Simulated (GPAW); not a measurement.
Runs of GPAW 26.7.0 on MnSi. The structure is cubic, space group P2_13 (No. 198). The conventional cell has a = 4.548 Å, b = 4.548 Å, c = 4.548 Å, α = 90.00°, β = 90.00°, γ = 90.00°. Mn (site symmetry 3) is surrounded by 7 Si at 2.30 to 2.53 Å. Si (site symmetry 3) is surrounded by 7 Mn at 2.30 to 2.53 Å. 

| task | level | potentials or basis | cell | k mesh | cutoff (eV) | maxiter | optimizer | fmax | max steps | convergence | gap on the mesh (eV) | pressure (GPa) | moment (μB) | largest force (eV/Å) |
| --- | --- | --- | --- | --- | --- | --- | --- | --- | --- | --- | --- | --- | --- | --- |
| relaxation of cell and atoms | PBEsol | PAW data sets generated in the run's folder for this functional, pw | relaxed | 4 × 4 × 4 | 600 | 150 | BFGS | 0.02 eV/Å | 60 | density=1e-05 forces=0.0001 | none | 0.1 | (a) | 0.01 |
| band structure | r2SCAN | GPAW PAW data sets (gpaw-data 1.2.1), pw | as given | 5 × 5 × 5 | 600 | 150 | - | - | - | - | - | 2.7 | 8.09 | 0.17 |
| band structure | PBE | GPAW PAW data sets (gpaw-data 1.2.1), pw | as given | 5 × 5 × 5 | 600 | 150 | - | - | - | - | - | -2.9 | 3.90 | 0.21 |
| single point | PBE | GPAW PAW data sets (gpaw-data 1.2.1), pw | as given | 4 × 4 × 4 | 450 | 120 | - | - | - | default | none | -2.9 | (c) | (b) |
| single point | LDA | the program's PAW data sets (release 1.2.1) made for this functional, pw | as given | 4 × 4 × 4 | 450 | 120 | - | - | - | default | none | -15.0 | 3.74 | 0.35 |

Alike in all rows: spin collinear, ferromagnetic start; smearing fermi-dirac 0.05 eV.

**Question.** Estimate the missing entries.

**Answer.** (a) 3.84; (b) 0.20; (c) 4.00.

Caveats: the moment fell far below its start of 4 μB, so a state of higher moment may lie lower in energy (some runs); the cutoff is short for stress and forces, so pressures can be off by a GPa or more (some runs); the moment fell far below its start of 5 μB, so a state of higher moment may lie lower in energy (some runs); each step starts from the last one's moments, so a moment once lost doesn't come back (some runs); the real-space grid changes only in steps as the cell moves (some runs); the PAW data sets were made with another functional, which shifts forces and pressure a little (some runs); so large a pressure means that the cell lies far from this level's equilibrium, or that cutoff or potentials fall short (some runs).

A k mesh can miss the band edges.

A gap of «none» marks a metal or a gap under the smearing width.

Not every run made on this cell is shown here.

Wall-clock times with 8 atoms in the input: LDA single point, 79 s on one thread; PBE single point, 83 s on one thread; PBE band structure, 3.1 min on 4 MPI ranks; PBEsol cell relaxation, 14 min on one thread; r2SCAN band structure, 23 min on one thread. They ran on various AMD EPYC and Intel Xeon processors. The times give a sense of scale, and aren't a controlled comparison. The hosts were shared with other jobs.
